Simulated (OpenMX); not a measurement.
TaCo in OpenMX: convergence with criterion

TaCo:

```xyz
2
Lattice="3.0684 0.0000 0.0000 0.0000 3.0684 0.0000 0.0000 0.0000 3.0684" Properties=species:S:1:pos:R:3 pbc="T T T"
Ta    0.0327   -0.0187   -0.0195
Co    1.6826    1.5222    1.5499
```

The cell comes from a database or a generator and needn't be the stable form of this composition.

The cell isn't the ideal one: atoms moved at random, drawn with an rms of 0.15 Å.

* Program: OpenMX 3.8.5
* Task: convergence study
* Functional: PBE
* Potentials or basis: OpenMX 2013 PBE set, Ta7.0-s3p2d2, Co6.0H-s2p2d1, grid cutoff 500 Ry
* k mesh: 7 × 7 × 7
* Occupations: fermi-dirac, width 0.05 eV
* Spin: collinear spin, ferromagnetic start
* Starting moments: [0.0, 2.0] μB

These are the settings of the first run; the series varies criterion, with any setting tied to it.

Hardware: 1 thread of AMD EPYC 7R43 64-Core Processor (Zen 3), with other jobs on the host.

Q: The values tried are 1.0e-3, 1.0e-4, 1.0e-5, 1.0e-6, 1.0e-7, 1.0e-8, 1.0e-9, 1.0e-10, loosest first. From which on does the pressure stay within 0.1 GPa of the tightest run that finished?

A: From 1.0e-4 on.

| criterion | energy less the tightest run, at zero smearing (meV/atom) | pressure (GPa) | SCF cycles | CPU time (s) | peak memory (GiB) |
| --- | --- | --- | --- | --- | --- |
| 1.0e-3 | 58.63 | 4.25 | 20 | 190 | 1 |
| 1.0e-4 | 2.45 | 4.71 | 22 | 200 | 1 |
| 1.0e-5 | -0.33 | 4.73 | 28 | 220 | 1 |
| 1.0e-6 | 0.00 | 4.72 | 32 | 260 | 1 |
| 1.0e-7 | 0.00 | 4.72 | 34 | 300 | 1 |
| 1.0e-8 | 0.00 | 4.72 | 36 | 350 | 1 |
| 1.0e-9 | 0.00 | 4.72 | 37 | 460 | 1 |
| 1.0e-10 | 0.00 | 4.72 | 37 | 370 | 1 |

Against the tightest run, the energy stays within 1 meV/atom from 1.0e-5 on. The tightest run that finished is the yardstick and may itself not be fully converged.

Spin-orbit coupling is left out, which matters for the levels of Ta.
